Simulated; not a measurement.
# Li3Sb: stress in a strained cell

Li3Sb is deformed so: equal xx and yy strain of -2 %. What stress and forces result, by LAPW, PAW and all-electron datasets made for the crystal?

Program: an electronic-structure code. Level of theory: DFT LDA, scalar-relativistic. These are calculated values, not measurements.

### 1 The system as given

Symmetry: Fm-3m, No. 225, cubic system. Conventional cell: a = 6.559 Å, b = 6.559 Å, c = 6.559 Å, α = 90.00°, β = 90.00°, γ = 90.00°. Li (site symmetry m-3m) has 8 Li at 2.84 Å in its first shell of neighbours. Around Li (site symmetry -43m) lie 4 Li at 2.84 Å and 4 Sb at 2.84 Å. Sb (site symmetry m-3m) is surrounded by 8 Li at 2.84 Å.

Coordinates:

```
Li Sb
1.0
     0.00000    3.27950    3.27950
     3.27950    0.00000    3.27950
     3.27950    3.27950    0.00000
Li Sb
3 1
Direct
  0.50000 0.50000 0.50000
  0.25000 0.25000 0.25000
  0.75000 0.75000 0.75000
  0.00000 0.00000 0.00000
```

Atoms are numbered in the order of the input: Li1, Li2, Li3, Sb4.

### 2 After the deformation

Space group Fm-3m before, I4/mmm after.

### 3 LAPW, all electrons

The input, input.yaml:

```yaml
crystal:
  lattice:
    - [0.0, 3.21391, 3.2795]
    - [3.21391, 0.0, 3.2795]
    - [3.21391, 3.21391, 0.0]
  atoms:
    - { symbol: Li, position: [0.5, 0.5, 0.5] }
    - { symbol: Li, position: [0.25, 0.25, 0.25] }
    - { symbol: Li, position: [0.75, 0.75, 0.75] }
    - { symbol: Sb, position: [0.0, 0.0, 0.0] }
kpoints:
  mp_grid: { grid: [11, 11, 11] }
  band_path:
    path:
      - [0.0, 0.0, 0.0]
      - [0.0, 0.5, 0.5]
      - [0.25, 0.75, 0.5]
      - [0.0, 0.5, 0.0]
      - [0.0, 0.0, 0.0]
      - [0.5, 0.5, 0.0]
      - [0.37005, 0.62995, 0.0]
      - [-0.37005, 0.37005, 0.0]
      - [0.0, 0.0, 0.0]
    npoints: 5
scf:
  occupations: { method: fermi_dirac, width: 0.08 }
hamiltonian:
  xc: lda
  pseudopotentials: { kind: all_electron, lapw: { basis_error: 0.0005 } }
output:
  forces: true
  stress: true
  eigenvalues: true
```

Started as:

```sh
dft run input.yaml --threads 1 --pin off --max-ram 4096MiB --backend cpu --events-out ev --progress --plain --runs-dir out
```

Output:

```text
LAPW: plane waves up to 6.755 Å⁻¹, error target 5.0e-4 eV per atom; small_component_spin mean_spin; Li in spheres of 1.138 Å, 3 of its electrons in bands, Dirac shells []; Sb in spheres of 1.664 Å, 23 of its electrons in bands, Dirac shells []
Engine: dft
Pseudopotentials: kind: all_electron
Pseudopotential: Li, LAPW, valence charge 3, Koelling and Harmon's equation, gaussian nucleus
Pseudopotential: Sb, LAPW, valence charge 23, Koelling and Harmon's equation, gaussian nucleus
Functional definition: SPW92
  exchange = slater_x
  correlation = pw_c
Crystal: 4 atoms, lattice volume = 67.749 Å³
Basis set: ecut = 173.84209866825103 eV, 339 PW (Γ), exchange–correlation at level 2
Bands: 20, of which v1, the nominal top of the filled ones, is band 16 counted from 1 (15 counted from 0)
Symmetry: 16 space group operations
Space group: I4/mmm (ITA 139), of the structure as read, at distance tolerance 4.1e-5 Å
k-points: 126 of 1331
Non-local potential: Li, projectors of the file, none
Non-local potential: Sb, projectors of the file, none
Initial density: superposition of atomic densities (chi_scale 0.1, normalization cell, long waves kept (reshape's long-wave potential 0.00 eV rms))
Initial wavefunctions: plane waves of lowest kinetic energy (no species holds an atomic orbital)
Functional: x = slater, c = lda
iter 1 solved again at ethr=6.92e-4 eV; its pass at ethr=1.00e-1 eV (dr2=2.21e-1 eV) is discarded
SCF iter   1: F=—  HF=-176827.514857 eV  |F-HF|=—  |Δ(HF+E_count)|=         —  Δρ=1.13e-2  dr2=2.21e-1  ethr=6.92e-4  ⟨swp⟩=2.4  Hψ=16936  notcnv=0
preconditioner: auto → none  [insulator: Δε(μ)=0.955 eV  Ē_g=7.681 eV  σ=0.080 eV  W_gap=0.99  n_scr=14 (ndim 8)  ℏωp=12.8 eV  f_vac=0.000  D(μ)=0.00/eV (n_scr^D=0)  ε∞_Penn≈3.8]
SCF iter   2: F=—  HF=-176827.431906 eV  |F-HF|=—  |Δ(HF+E_count)|=   8.30e-2  Δρ=3.97e-3  dr2=2.38e-2  ethr=6.91e-4  ⟨swp⟩=2.1  Hψ=7480  notcnv=0
iter 3 solved again at ethr=1.99e-6 eV; its pass at ethr=7.45e-5 eV (dr2=6.35e-4 eV) is discarded
SCF iter   3: F=—  HF=-176827.423607 eV  |F-HF|=—  |Δ(HF+E_count)|=   8.30e-3  Δρ=7.23e-4  dr2=6.34e-4  ethr=1.99e-6  ⟨swp⟩=2.0  Hψ=12124  notcnv=0
SCF iter   4: F=—  HF=-176827.423545 eV  |F-HF|=—  |Δ(HF+E_count)|=   6.21e-5  Δρ=8.59e-5  dr2=6.45e-6  ethr=1.98e-6  ⟨swp⟩=2.0  Hψ=7066  notcnv=0
SCF iter   5: F=—  HF=-176827.423546 eV  |F-HF|=—  |Δ(HF+E_count)|=   1.74e-6  Δρ=1.96e-5  dr2=5.83e-7  ethr=2.02e-8  ⟨swp⟩=2.1  Hψ=7081  notcnv=0
SCF iter   6: F=-176827.423545 eV  HF=-176827.423545 eV  |F-HF|=1.28e-9  |Δ(HF+E_count)|=   9.79e-7  Δρ=5.36e-6  dr2=2.03e-8  ethr=1.82e-9  ⟨swp⟩=2.8  Hψ=7185  notcnv=0
SCF 1 converged in 6 iterations: F = -176827.423545 eV  dr2 = 2.03e-8
NSCF: frozen V_eff on 41 k-points
SCF converged after 6 iterations
Free energy (F): -176827.423545 eV
Harris-Foulkes:  -176827.423545 eV  (|F-HF|=1.28e-9)
Internal energy: -176827.423352 eV  (E = F + TS)
E sigma→0 (E₀):  -176827.423449 eV
Entropy (-TS):   -0.000193 eV (-0.048 meV/atom)
Fermi energy:    7.161421 eV
--- Per-component energies (eV) ---
  E_band       = -1224.311949
  E_kinetic    = 186263.011920
  E_xc         = -4638.389605
  E_electrostatic = -358452.045667  (all electrons and nuclei)
  E_smearing   = -0.000193  (= −TS)
  E_closure    = 0.000000  (closes the sum)
  E_atoms      = -176813.697777  (free atoms, spherical and without spin; not in F)
  Σ components = -176827.423545   (vs F -176827.423545, Δ=0.00e0)
  Basis errors (estimates in eV, not in F): energy 1.7e-4 per atom: plane waves 1.6e-4 (8.7e-5 summed), levels above the bands 1.2e-21, relativity 9.4e-10, radial functions 5.7e-6, core shells 3.2e-11; eigenvalues (radial functions only) 9.5e-7; not estimated: angular momenta, meshes, grids; target (lapw.basis_error) 5.0e-4; muffin-tin radii Li 1.138 Å, Sb 1.664 Å
--- Forces (eV/Å), atoms counted from 1 ---
  atom   1  Li    -0.00000000     0.00000000     0.00000000
  atom   2  Li    -0.00000000    -0.00000000     0.00000000
  atom   3  Li     0.00000000     0.00000000     0.00000000
  atom   4  Sb     0.00000000    -0.00000000     0.00000000
  max |Σ_I F_I| component: 2.60e-18 eV/Å
--- Stress (GPa, compression-positive) ---
       -1.267970       0.000000       0.000000
        0.000000      -1.267970       0.000000
        0.000000       0.000000      -1.700160
  P = ⅓ Tr σ = -1.4120 GPa (-14.120 kbar)
--- Band table (eV; the first three rows and the last of 126) ---
  k-point 0: bands = ["-135.8715", "-88.9965", "-88.9945", "-88.9945", "-39.2078", "-38.3540", "-38.3426", "-21.0555", "-21.0555", "-21.0534", "-21.0431", "-21.0413", "-2.7431", "6.7163", "6.7163", "6.7333", "9.1862", "9.6866", "9.6866", "9.7295"]
  k-point 1: bands = ["-135.8715", "-88.9965", "-88.9945", "-88.9945", "-39.2077", "-38.3538", "-38.3429", "-21.0554", "-21.0554", "-21.0533", "-21.0431", "-21.0413", "-2.6996", "6.1013", "6.6359", "6.6384", "9.3338", "9.8509", "9.8623", "10.2266"]
  k-point 2: bands = ["-135.8715", "-88.9965", "-88.9945", "-88.9945", "-39.2076", "-38.3532", "-38.3436", "-21.0550", "-21.0550", "-21.0529", "-21.0430", "-21.0413", "-2.5760", "5.0355", "6.4325", "6.4667", "9.2970", "9.9127", "10.0190", "11.1954"]
  k-point 125: bands = ["-135.8715", "-88.9965", "-88.9945", "-88.9945", "-39.2070", "-38.3509", "-38.3462", "-21.0527", "-21.0524", "-21.0524", "-21.0439", "-21.0402", "-1.8181", "3.3170", "4.3630", "4.5947", "7.7401", "10.1045", "13.5028", "13.6622"]
```

Wall time 26 s (1 thread of Arm Neoverse V2, shared host); peak memory 0.49 GiB.


### 4 PAW on the default files

The input, input.yaml:

```yaml
crystal:
  lattice:
    - [0.0, 3.21391, 3.2795]
    - [3.21391, 0.0, 3.2795]
    - [3.21391, 3.21391, 0.0]
  atoms:
    - { symbol: Li, position: [0.5, 0.5, 0.5] }
    - { symbol: Li, position: [0.25, 0.25, 0.25] }
    - { symbol: Li, position: [0.75, 0.75, 0.75] }
    - { symbol: Sb, position: [0.0, 0.0, 0.0] }
kpoints:
  mp_grid: { grid: [11, 11, 11] }
scf:
  occupations: { method: fermi_dirac, width: 0.08 }
hamiltonian:
  xc: lda
  pseudopotentials: { kind: paw }
output:
  forces: true
  stress: true
  eigenvalues: true
  efg: { contact_densities: true }
```

Started as:

```sh
dft run input.yaml --threads 1 --pin off --max-ram 4096MiB --backend cpu --events-out ev --progress --plain --runs-dir out
```

Output:

```text
Sb: output.efg is read without spin–orbit coupling, which moves field gradients at and beside such atoms by some per cent and up to a factor of two; PAW files take it under magnetization.noncollinear and magnetization.spin_orbit
Engine: dft
Pseudopotentials: kind: paw
Pseudopotential: Li, paw, valence charge 3, recommended cutoff 420 eV (normal)
Pseudopotential: Sb, paw, valence charge 15, recommended cutoff 420 eV (normal)
Functional definition: SPW92
  exchange = slater_x
  correlation = pw_c
Crystal: 4 atoms, lattice volume = 67.749 Å³
Basis set: ecut = 420 eV, 1355 PW (Γ)
Bands: 16, of which v1, the nominal top of the filled ones, is band 12 counted from 1 (11 counted from 0)
Symmetry: 16 space group operations
Space group: I4/mmm (ITA 139), of the structure as read, at distance tolerance 4.1e-5 Å
k-points: 126 of 1331
Non-local potential: Li, projectors of the file, l = 0: 3, l = 1: 2, l = 2: 1
Non-local potential: Sb, projectors of the file, l = 0: 2, l = 1: 2, l = 2: 2, l = 3: 2
PAW form: soft (Blöchl's): semilocal exchange-correlation on the pseudo side does not see the compensation charge
PAW frozen core: Sb, regenerated for the run's functional, and the local potential with it (the file was generated under x = pbe(κ = 0.804, μ = 0.2195149727645171), c = pbe(β = 0.06672455060314922))
PAW one-centre angular grid: Li, 110 points (default); XC on 64 Gauss nodes
PAW one-centre angular grid: Sb, 590 points (default); XC on 64 Gauss nodes
Initial density: superposition of atomic densities (neutral atoms: chi_scale 0, normalization atom), corrected by the library's trained network
Initial wavefunctions: pseudopotential atomic-orbital guess
Functional: x = slater, c = lda
SCF iter   1: F=—  HF=-6943.553992 eV  |F-HF|=—  |Δ(HF+E_count)|=         —  Δρ=6.74e-3  dr2=1.12e-2  ethr=1.77e-3  ⟨swp⟩=5.6  Hψ=9946  notcnv=0
preconditioner: auto → none  [insulator: Δε(μ)=0.740 eV  Ē_g=7.567 eV  σ=0.080 eV  W_gap=0.98  n_scr=14 (ndim 8)  ℏωp=12.8 eV  f_vac=0.000  D(μ)=0.00/eV (n_scr^D=0)  ε∞_Penn≈3.8]
SCF iter   2: F=—  HF=-6943.541500 eV  |F-HF|=—  |Δ(HF+E_count)|=   1.25e-2  Δρ=2.66e-3  dr2=1.72e-3  ethr=4.68e-5  ⟨swp⟩=2.0  Hψ=4724  notcnv=0
SCF iter   3: F=—  HF=-6943.539569 eV  |F-HF|=—  |Δ(HF+E_count)|=   1.93e-3  Δρ=3.89e-4  dr2=7.28e-5  ethr=7.17e-6  ⟨swp⟩=2.0  Hψ=2422  notcnv=0
SCF iter   4: F=—  HF=-6943.539553 eV  |F-HF|=—  |Δ(HF+E_count)|=   1.65e-5  Δρ=9.08e-5  dr2=4.52e-6  ethr=3.03e-7  ⟨swp⟩=2.0  Hψ=3140  notcnv=0
SCF iter   5: F=—  HF=-6943.539552 eV  |F-HF|=—  |Δ(HF+E_count)|=   1.05e-6  Δρ=1.62e-5  dr2=3.28e-7  ethr=1.88e-8  ⟨swp⟩=3.0  Hψ=3168  notcnv=0
SCF iter   6: F=-6943.539552 eV  HF=-6943.539552 eV  |F-HF|=3.34e-9  |Δ(HF+E_count)|=   8.93e-8  Δρ=1.77e-6  dr2=5.08e-9  ethr=4.17e-10  ⟨swp⟩=6.2  Hψ=8503  notcnv=0
SCF 1 converged in 6 iterations: F = -6943.539552 eV  dr2 = 5.08e-9
SCF converged after 6 iterations
Free energy (F): -6943.539552 eV
Harris-Foulkes:  -6943.539552 eV  (|F-HF|=3.34e-9)
Internal energy: -6943.539359 eV  (E = F + TS)
E sigma→0 (E₀):  -6943.539455 eV
Entropy (-TS):   -0.000193 eV (-0.048 meV/atom)
Fermi energy:    6.080457 eV
--- Per-component energies (eV) ---
  E_band       = -444.588406
  E_kinetic    = 276.537867
  E_local      = -2134.350265  (includes V_loc(G=0)·N_el)
  E_nonlocal   = 268.615909
  E_hartree    = 909.231312
  E_xc         = -170.851373
  E_vxc        = -140.405918  (∫ρ·V_xc dr)
  E_paw        = -4484.166113  (= ΣΔE_a)
  E_vpaw       = -533.451508  (= ΣTr[D̂ρ^β])
  E_aug_tail   = 0.000044  (compensation charges beyond the density's cutoff)
  E_ewald      = -1609.115564
  E_core_change = 0.558824  (= ΣΔE_core)
  E_smearing   = -0.000193  (= −TS)
  E_closure    = 0.000000  (closes the sum)
  Σ components = -6943.539552   (vs F -6943.539552, Δ=0.00e0)
--- Forces (eV/Å), atoms counted from 1 ---
  atom   1  Li     0.00000000     0.00000000     0.00000000
  atom   2  Li    -0.00000000     0.00000000     0.00000000
  atom   3  Li    -0.00000000     0.00000000     0.00000000
  atom   4  Sb    -0.00000000     0.00000000     0.00000000
  max |Σ_I F_I| component: 2.78e-17 eV/Å
--- Stress (GPa, compression-positive) ---
       -1.291698       0.000000       0.000000
        0.000000      -1.291698       0.000000
        0.000000       0.000000      -1.724010
  P = ⅓ Tr σ = -1.4358 GPa (-14.358 kbar)
--- PAW observables at the nuclei: V_zz in 10²¹ V/m², potentials from the cell's mean, atoms counted from 1 ---
  atom   1  Li V_zz =    +0.021199   η = 0.0000   by run symmetry: allowed
            electrostatic potential = -165.452359 V   contact ρ = 91.297320 e/Å³
  atom   2  Li V_zz =    -0.003197   η = 0.0000   by run symmetry: allowed
            electrostatic potential = -166.432255 V   contact ρ = 91.392733 e/Å³
  atom   3  Li V_zz =    -0.003197   η = 0.0000   by run symmetry: allowed
            electrostatic potential = -166.432255 V   contact ρ = 91.392733 e/Å³
  atom   4  Sb V_zz =    +0.799035   η = 0.0000   by run symmetry: allowed
            electrostatic potential = -8405.218989 V   contact ρ = 1344704.111061 e/Å³
--- Band table (eV; the first three rows and the last of 126) ---
  k-point 0: bands = ["-40.2580", "-39.4055", "-39.3941", "-22.1593", "-22.1593", "-22.1570", "-22.1469", "-22.1448", "-3.8245", "5.6353", "5.6353", "5.6522", "8.1034", "8.6036", "8.6036", "8.6465"]
  k-point 1: bands = ["-40.2580", "-39.4053", "-39.3943", "-22.1592", "-22.1591", "-22.1568", "-22.1469", "-22.1448", "-3.7810", "5.0203", "5.5548", "5.5574", "8.2509", "8.7680", "8.7794", "9.1439"]
  k-point 2: bands = ["-40.2578", "-39.4047", "-39.3950", "-22.1588", "-22.1588", "-22.1564", "-22.1468", "-22.1448", "-3.6573", "3.9546", "5.3514", "5.3856", "8.2141", "8.8300", "8.9362", "10.1128"]
  k-point 125: bands = ["-40.2572", "-39.4024", "-39.3976", "-22.1563", "-22.1562", "-22.1562", "-22.1477", "-22.1437", "-2.8987", "2.2362", "3.2820", "3.5135", "6.6591", "9.0243", "12.4213", "12.5809"]
```

Wall time 8.2 s (1 thread of Arm Neoverse V2, shared host); peak memory 0.43 GiB.

Read from it: pressure -1.44 GPa; gap on the k mesh 0.75 eV (an odd mesh misses the zone boundary); Vzz Li1 0.02 (η = 0.00), Li2 0 (by symmetry or below 0.004), Sb4 0.80 (η = 0.00) (10²¹ V/m²).

(Continued in part 2 of 2.)
